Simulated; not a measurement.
# Rb: single points about a listed cell

A set of self-consistent runs on Rb under random distortions, further strains and shifts, swapped elements, to map its energy surface near the listed cell.

Program: an electronic-structure code. Level of theory: DFT PBEsol, scalar-relativistic, plane waves, PAW. These are calculated values, not measurements.

**1. The starting structure**

The structure is hexagonal, space group P6_3/mmc (No. 194). The conventional cell has a = 5.088 Å, b = 5.088 Å, c = 8.442 Å, α = 90.00°, β = 90.00°, γ = 120.00°.

As a file:

```
Rb
1.0
     5.08821    0.00000    0.00000
    -2.54410    4.40652    0.00000
     0.00000    0.00000    8.44206
Rb
2
Cartesian
  0.0000 2.9377 2.1105
  2.5441 1.4688 6.3315
```

The structure comes from the Materials Project (structure only).

**2. Random moves and strain, cell strained**

What differs from the listed cell: strain xx, yy, zz, yz, xz, xy = +4.4, +4.0, +5.3, -0.7, +1.0, +0.6 %; atoms moved by 0.25 Å root mean square, at most 0.25 Å.

input.yaml reads:

```yaml
crystal:
  lattice:
    - [5.3116810264, 0.0316486474, 0.0508820698]
    - [-2.6284319806, 4.568759509, -0.0547884348]
    - [0.0844205798, -0.0562241061, 8.8934548202]
  atoms:
    - { symbol: Rb, position: [0.3607046588, 0.6373600737, 0.2511999444] }
    - { symbol: Rb, position: [0.6392953412, 0.3626399263, 0.7488000556] }
basis:
  ecutwfc: 420
kpoints:
  mp_grid: { grid: [8, 8, 4] }
hamiltonian:
  xc: pbesol
scf:
  occupations: { method: gaussian, width: 0.1 }
output:
  forces: true
  stress: true
  eigenvalues: true
```

The run is started by

```sh
$ dft run input.yaml --threads 1 --pin off --max-ram 1331MiB --backend cpu --events-out ev --progress --plain --runs-dir out
```

Output:

```text
Warning: RAYON_NUM_THREADS=1 ignored (pool sized by the plan → 1); use --threads N
Engine: dft, x86_64-unknown-linux-gnu
Pseudopotentials: kind: paw
Pseudopotential: Rb, paw, valence charge 9, recommended cutoff 420 eV (normal), Rb.paw
Functional definition: PBEsol
  exchange = pbesol_x
  correlation = pbesol_c
Crystal: 2 atoms, lattice volume = 216.536 Å³
Basis set: ecut = 420 eV, 4235 PW (Γ), exchange–correlation on 72×72×120 points (8 copies of the dense FFT grid, shifted against one another)
Bands: 13, of which v1, the nominal top of the filled ones, is band 9 counted from 1 (8 counted from 0)
Symmetry: 2 space group operations
Space group: P-1 (ITA 2), of the structure as read, at distance tolerance 6.0e-5 Å
k-points: 132 of 256
Non-local potential: Rb, projectors of the file, l = 0: 3, l = 1: 2, l = 2: 2
PAW form: soft (Blöchl's): semilocal exchange-correlation on the pseudo side does not see the compensation charge
PAW frozen core: Rb, regenerated for the run's functional, and the local potential with it (the file was generated under x = pbe(κ = 0.804, μ = 0.2195149727645171), c = pbe(β = 0.06672455060314922))
PAW one-centre angular grid: Rb, 110 points (default); XC on 64 Gauss nodes
Initial density: superposition of atomic densities (neutral atoms: chi_scale 0, normalization atom), corrected by the library's trained network
Initial wavefunctions: pseudopotential atomic-orbital guess
Functional: x = pbesol(κ = 0.804, μ = 0.12345679012345678), c = pbesol(β = 0.046)
SCF iter   1: F=—  HF=-6433.913747 eV  |F-HF|=—  |Δ(HF+E_count)|=         —  Δρ=6.40e-4  dr2=7.03e-4  ethr=1.77e-3  ⟨swp⟩=7.4  Hψ=11389  notcnv=0
preconditioner: auto → Kerker (q_TF=auto, 1.802 Å⁻¹)  [metal: Δε(μ)=0.008 eV  Ē_g=2.113 eV  σ=0.100 eV  W_gap=0.05  n_scr=22 (ndim 8)  ℏωp=3.6 eV  f_vac=0.000  D(μ)=2.31/eV (n_scr^D=8)]
SCF iter   2: F=—  HF=-6433.914780 eV  |F-HF|=—  |Δ(HF+E_count)|=   1.03e-3  Δρ=2.65e-4  dr2=2.68e-4  ethr=3.91e-6  ⟨swp⟩=3.1  Hψ=4613  notcnv=0
SCF iter   3: F=—  HF=-6433.914845 eV  |F-HF|=—  |Δ(HF+E_count)|=   6.53e-5  Δρ=9.70e-5  dr2=8.53e-5  ethr=1.49e-6  ⟨swp⟩=2.0  Hψ=2488  notcnv=0
SCF iter   4: F=—  HF=-6433.914898 eV  |F-HF|=—  |Δ(HF+E_count)|=   5.29e-5  Δρ=3.54e-5  dr2=1.12e-5  ethr=4.74e-7  ⟨swp⟩=1.1  Hψ=1715  notcnv=0
SCF iter   5: F=—  HF=-6433.914899 eV  |F-HF|=—  |Δ(HF+E_count)|=   1.14e-6  Δρ=1.07e-5  dr2=3.07e-7  ethr=6.25e-8  ⟨swp⟩=1.4  Hψ=1805  notcnv=0
SCF iter   6: F=-6433.914900 eV  HF=-6433.914900 eV  |F-HF|=4.58e-9  |Δ(HF+E_count)|=   3.10e-7  Δρ=2.70e-6  dr2=4.86e-8  ethr=5.56e-10  ⟨swp⟩=7.3  Hψ=9942  notcnv=0
SCF 1 converged in 6 iterations: F = -6433.914900 eV  dr2 = 4.86e-8
SCF converged after 6 iterations
Free energy (F): -6433.914900 eV
Harris-Foulkes:  -6433.914900 eV  (|F-HF|=4.58e-9)
Internal energy: -6433.903322 eV  (E = F + TS)
E sigma→0 (E₀):  -6433.909111 eV
Entropy (-TS):   -0.011577 eV (-5.789 meV/atom)
Fermi energy:    1.184976 eV
--- Per-component energies (eV) ---
  E_band       = -251.688856
  E_kinetic    = 380.953643
  E_local      = -1492.234117  (includes V_loc(G=0)·N_el)
  E_nonlocal   = 349.989269
  E_hartree    = 426.787744
  E_xc         = -254.928283
  E_vxc        = -267.757301  (∫ρ·V_xc dr)
  E_paw        = -5138.505035  (= ΣΔE_a)
  E_vpaw       = -76.216784  (= ΣTr[D̂ρ^β])
  E_aug_tail   = -0.000002  (compensation charges beyond the density's cutoff)
  E_ewald      = -706.213883
  E_core_change = 0.247341  (= ΣΔE_core)
  E_smearing   = -0.011577  (= −TS)
  E_closure    = 0.000000  (closes the sum)
  Σ components = -6433.914900   (vs F -6433.914900, Δ=0.00e0)
--- Forces (eV/Å), atoms counted from 1 ---
  atom   1  Rb    -0.02175010     0.01154691    -0.00008444
  atom   2  Rb     0.02175010    -0.01154691     0.00008444
  max |Σ_I F_I| component: 0.00e0 eV/Å
--- Stress (GPa, compression-positive) ---
       -0.387447      -0.036885      -0.013212
       -0.036885      -0.421844       0.007074
       -0.013212       0.007074      -0.454117
  P = ⅓ Tr σ = -0.4211 GPa (-4.211 kbar)
--- Band table (eV; the first three rows and the last of 132) ---
  k-point 0: bands = ["-27.7437", "-27.7421", "-11.8505", "-11.8072", "-11.8023", "-11.8006", "-11.7990", "-11.7981", "-0.5245", "1.3062", "1.7410", "4.4347", "4.5689"]
  k-point 1: bands = ["-27.7434", "-27.7423", "-11.8433", "-11.8095", "-11.8030", "-11.8021", "-11.8008", "-11.7992", "-0.3809", "0.6758", "2.4539", "4.1094", "4.5785"]
  k-point 2: bands = ["-27.7429", "-27.7429", "-11.8262", "-11.8254", "-11.8022", "-11.8018", "-11.8016", "-11.8008", "0.0283", "0.0419", "3.3241", "3.3572", "4.5633"]
  k-point 131: bands = ["-27.7418", "-27.7416", "-11.8533", "-11.8518", "-11.8137", "-11.8123", "-11.8120", "-11.8103", "1.6244", "1.6962", "2.0378", "2.1200", "3.5721"]
```

Run time: 27 s. Hardware: 1 thread of an x86-64 CPU, shared host; peak memory 0.62 GiB.

**3. Substitution of an element, cell strained: Rb → Li, first probe**

What differs from the listed cell: Li takes all sites of Rb, and lengths are scaled by 0.749 as a first guess of the size; strain xx, yy, zz, yz, xz, xy = +0.4, +0.4, +0.4, +0.0, +0.0, +0.0 %.

input.yaml reads:

```yaml
crystal:
  lattice:
    - [3.8281859736, 0.0, 0.0]
    - [-1.9140929868, 3.3153063035, 0.0]
    - [0.0, 0.0, 6.3515041939]
  atoms:
    - { symbol: Li, position: [0.33333333, 0.66666667, 0.25] }
    - { symbol: Li, position: [0.66666667, 0.33333333, 0.75] }
basis:
  ecutwfc: 420
kpoints:
  mp_grid: { grid: [6, 6, 4] }
hamiltonian:
  xc: pbesol
scf:
  occupations: { method: gaussian, width: 0.1 }
output:
  forces: true
  stress: true
  eigenvalues: true
```

The run is started by

```sh
$ dft run input.yaml --threads 1 --pin off --max-ram 1331MiB --backend cpu --events-out ev --progress --plain --runs-dir out
```

Output:

```text
[... 27 lines left out ...]
SCF 1 converged in 6 iterations: F = -405.389319 eV  dr2 = 7.22e-15
SCF converged after 6 iterations
Free energy (F): -405.389319 eV
Harris-Foulkes:  -405.389319 eV  (|F-HF|=1.14e-13)
Internal energy: -405.386699 eV  (E = F + TS)
E sigma→0 (E₀):  -405.388009 eV
Entropy (-TS):   -0.002620 eV (-1.310 meV/atom)
Fermi energy:    -0.650913 eV
--- Per-component energies (eV) ---
  E_band       = -194.561107
  E_kinetic    = 38.798936
  E_local      = -302.351759  (includes V_loc(G=0)·N_el)
  E_nonlocal   = -66.785691
  E_hartree    = 91.000243
  E_xc         = -17.789455
  E_vxc        = -22.974938  (∫ρ·V_xc dr)
  E_paw        = -39.094084  (= ΣΔE_a)
  E_vpaw       = -23.248172  (= ΣTr[D̂ρ^β])
  E_aug_tail   = 0.000029  (compensation charges beyond the density's cutoff)
  E_ewald      = -109.164919
  E_smearing   = -0.002620  (= −TS)
  E_closure    = -0.000000  (closes the sum)
  Σ components = -405.389319   (vs F -405.389319, Δ=0.00e0)
--- Forces (eV/Å), atoms counted from 1 ---
  atom   1  Li     0.00000000    -0.00000000     0.00000000
  atom   2  Li    -0.00000000     0.00000000     0.00000000
  max |Σ_I F_I| component: 8.67e-19 eV/Å
--- Stress (GPa, compression-positive) ---
       -2.736655      -0.000000       0.000000
        0.000000      -2.736655       0.000000
        0.000000       0.000000      -3.504363
  P = ⅓ Tr σ = -2.9926 GPa (-29.926 kbar)
--- Band table (eV; the first three rows and the last of 21) ---
  k-point 0: bands = ["-47.8211", "-47.8203", "-3.2279", "-0.4482", "0.5845", "7.2127", "7.2127"]
  k-point 1: bands = ["-47.8210", "-47.8204", "-3.0276", "-1.4449", "1.9866", "6.5596", "7.3611"]
  k-point 2: bands = ["-47.8207", "-47.8207", "-2.4281", "-2.4281", "4.1569", "4.1569", "7.7232"]
  k-point 20: bands = ["-47.8200", "-47.8200", "0.9458", "0.9458", "1.3655", "1.3655", "2.6029"]
```

Run time: 1.7 s. Hardware: 1 thread of an x86-64 CPU, shared host; peak memory 0.3 GiB.

**4. Substitution of an element, cell strained: Rb → Li**

input.yaml, as its differences from that of step 3:

```diff
@@ -11,3 +11,3 @@
 kpoints:
-  mp_grid: { grid: [6, 6, 4] }
+  mp_grid: { grid: [12, 12, 8] }
 hamiltonian:
```

The run is started by

```sh
$ dft run input.yaml --threads 1 --pin off --max-ram 1331MiB --backend cpu --events-out ev --progress --plain --runs-dir out
```

Output:

```text
Warning: RAYON_NUM_THREADS=1 ignored (pool sized by the plan → 1); use --threads N
[... 2 set-up lines as earlier in the session ...]
Pseudopotential: Li, paw, valence charge 3, recommended cutoff 420 eV (normal), Li.paw
[... 3 set-up lines as earlier in the session ...]
Crystal: 2 atoms, lattice volume = 80.611 Å³
Basis set: ecut = 420 eV, 1581 PW (Γ), exchange–correlation on 54×54×90 points (8 copies of the dense FFT grid, shifted against one another)
Bands: 7, of which v1, the nominal top of the filled ones, is band 3 counted from 1 (2 counted from 0)
Symmetry: 24 space group operations
Space group: P63/mmc (ITA 194), of the structure as read, at distance tolerance 4.3e-5 Å
k-points: 95 of 1152
Non-local potential: Li, projectors of the file, l = 0: 3, l = 1: 2, l = 2: 1
[... 1 set-up line as earlier in the session ...]
PAW one-centre angular grid: Li, 110 points (default); XC on 64 Gauss nodes
[... 3 set-up lines as earlier in the session ...]
SCF iter   1: F=—  HF=-405.395179 eV  |F-HF|=—  |Δ(HF+E_count)|=         —  Δρ=1.66e-3  dr2=1.73e-3  ethr=1.77e-3  ⟨swp⟩=4.0  Hψ=4503  notcnv=0
preconditioner: auto → none  [metal: Δε(μ)=0.095 eV  Ē_g=4.155 eV  σ=0.100 eV  W_gap=0.47  n_scr=2 (ndim 8)  ℏωp=5.8 eV  f_vac=0.000  D(μ)=0.96/eV (n_scr^D=2)  sad-step TF]
SCF iter   2: F=—  HF=-405.393472 eV  |F-HF|=—  |Δ(HF+E_count)|=   1.71e-3  Δρ=8.85e-4  dr2=7.65e-4  ethr=2.89e-5  ⟨swp⟩=2.0  Hψ=1638  notcnv=0
SCF iter   3: F=—  HF=-405.393117 eV  |F-HF|=—  |Δ(HF+E_count)|=   3.56e-4  Δρ=1.19e-4  dr2=2.52e-5  ethr=1.28e-5  ⟨swp⟩=2.1  Hψ=855  notcnv=0
SCF iter   4: F=—  HF=-405.393120 eV  |F-HF|=—  |Δ(HF+E_count)|=   3.01e-6  Δρ=2.75e-6  dr2=2.69e-9  ethr=4.20e-7  ⟨swp⟩=1.0  Hψ=652  notcnv=0
iter 5 did not close the SCF: its close was put off for the readings that it lacked (scf_convergence_deferred on its scf_iter line)
SCF iter   5: F=-405.393120 eV  HF=-405.393120 eV  |F-HF|=1.69e-11  |Δ(HF+E_count)|=   3.03e-9  Δρ=2.45e-7  dr2=6.31e-11  ethr=4.49e-11  ⟨swp⟩=2.0  Hψ=939  notcnv=0
SCF iter   6: F=-405.393120 eV  HF=-405.393120 eV  |F-HF|=2.84e-13  |Δ(HF+E_count)|=  1.39e-11  Δρ=2.49e-8  dr2=8.21e-13  ethr=1.05e-12  ⟨swp⟩=1.4  Hψ=1888  notcnv=0
SCF 1 converged in 6 iterations: F = -405.393120 eV  dr2 = 8.21e-13
SCF converged after 6 iterations
Free energy (F): -405.393120 eV
Harris-Foulkes:  -405.393120 eV  (|F-HF|=2.84e-13)
Internal energy: -405.388317 eV  (E = F + TS)
E sigma→0 (E₀):  -405.390718 eV
Entropy (-TS):   -0.004803 eV (-2.401 meV/atom)
Fermi energy:    -0.621768 eV
--- Per-component energies (eV) ---
  E_band       = -194.566675
  E_kinetic    = 38.798225
  E_local      = -302.348428  (includes V_loc(G=0)·N_el)
  E_nonlocal   = -66.787009
  E_hartree    = 90.997940
  E_xc         = -17.789943
  E_vxc        = -22.975540  (∫ρ·V_xc dr)
  E_paw        = -39.094212  (= ΣΔE_a)
  E_vpaw       = -23.249841  (= ΣTr[D̂ρ^β])
  E_aug_tail   = 0.000029  (compensation charges beyond the density's cutoff)
  E_ewald      = -109.164919
  E_smearing   = -0.004803  (= −TS)
  E_closure    = 0.000000  (closes the sum)
  Σ components = -405.393120   (vs F -405.393120, Δ=0.00e0)
--- Forces (eV/Å), atoms counted from 1 ---
  atom   1  Li     0.00000000    -0.00000000     0.00000000
  atom   2  Li    -0.00000000     0.00000000     0.00000000
  max |Σ_I F_I| component: 7.23e-20 eV/Å
--- Stress (GPa, compression-positive) ---
       -2.933266       0.000000       0.000000
       -0.000000      -2.933266       0.000000
        0.000000       0.000000      -3.141720
  P = ⅓ Tr σ = -3.0028 GPa (-30.028 kbar)
--- Band table (eV; the first three rows and the last of 95) ---
  k-point 0: bands = ["-47.8221", "-47.8213", "-3.2279", "-0.4492", "0.5853", "7.2133", "7.2133"]
  k-point 1: bands = ["-47.8221", "-47.8213", "-3.1778", "-0.8497", "1.0875", "7.2516", "7.2516"]
  k-point 2: bands = ["-47.8220", "-47.8214", "-3.0276", "-1.4452", "1.9867", "6.5587", "7.3618"]
  k-point 94: bands = ["-47.8210", "-47.8210", "0.9459", "0.9459", "1.3659", "1.3659", "2.6024"]
```

It took 5.4 s on 1 thread of an x86-64 CPU, shared host; peak memory 0.36 GiB.

[end of part 1 of 2]
